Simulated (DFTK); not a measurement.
Si under changes of volume

One of the cells (20.165 Å³/atom); the others are scaled copies at fixed shape and fractional positions:

```
Si
1.0
     0.00000    2.72185    2.72185
     2.72185    0.00000    2.72185
     2.72185    2.72185    0.00000
Si
2
Direct
  0.50000 0.50000 0.50000
  0.75000 0.75000 0.75000
```

```yaml
Program: DFTK 0.8.2
Functional: PBEsol
Potentials_or_basis: cp2k.nc.sr.pbe.v0_1.semicore.gth (PBE, GTH)
Cutoff: 571 eV
k_mesh: 8 × 8 × 8
Occupations: fermi-dirac, width 0.05 eV
Spin: no spin polarisation
```

```csv
volume (Å³/atom),energy over the lowest point (meV/atom),pressure (GPa),gap on the mesh (eV)
18.955,?,?,?
19.358,11.52,4.4,0.42
19.761,3.18,2.2,0.46
20.165,0.00,0.3,0.49
20.568,1.47,-1.5,0.52
20.971,7.14,-3.1,0.55
21.375,16.58,-4.5,0.58
```

What does the run at 18.955 Å³/atom give?

Energy over the lowest point 25.60 meV/atom; pressure 6.7 GPa; gap on the mesh 0.39 eV.

Worked out: A Birch-Murnaghan fit of order 3 (a polynomial in V^(-2/3)) to the other rows has its minimum at 20.23 Å³/atom with B0 = V·E''(V) = 91 GPa and B' = 4.3. It gives 25.61 meV/atom at 18.955 Å³/atom, against the run's 25.60, and -dE/dV = 6.8 GPa, against 6.7. 

Energies are extrapolated to zero smearing.

Caveats: GTH potentials come without recommended cutoffs, and this one wasn't checked for convergence; the potentials were made for another functional, which shifts forces and pressure.

A mesh can miss the band edges.

Run times: 7 timed runs behind this (PBEsol single point; inputs of 2 atoms) took 8.2 to 16 s of wall time each (median 15 s), on one thread of Intel Xeon Platinum 8488C (Sapphire Rapids). Launch command: `julia --threads=1 run.jl`. The hosts were shared, so the times are rough.
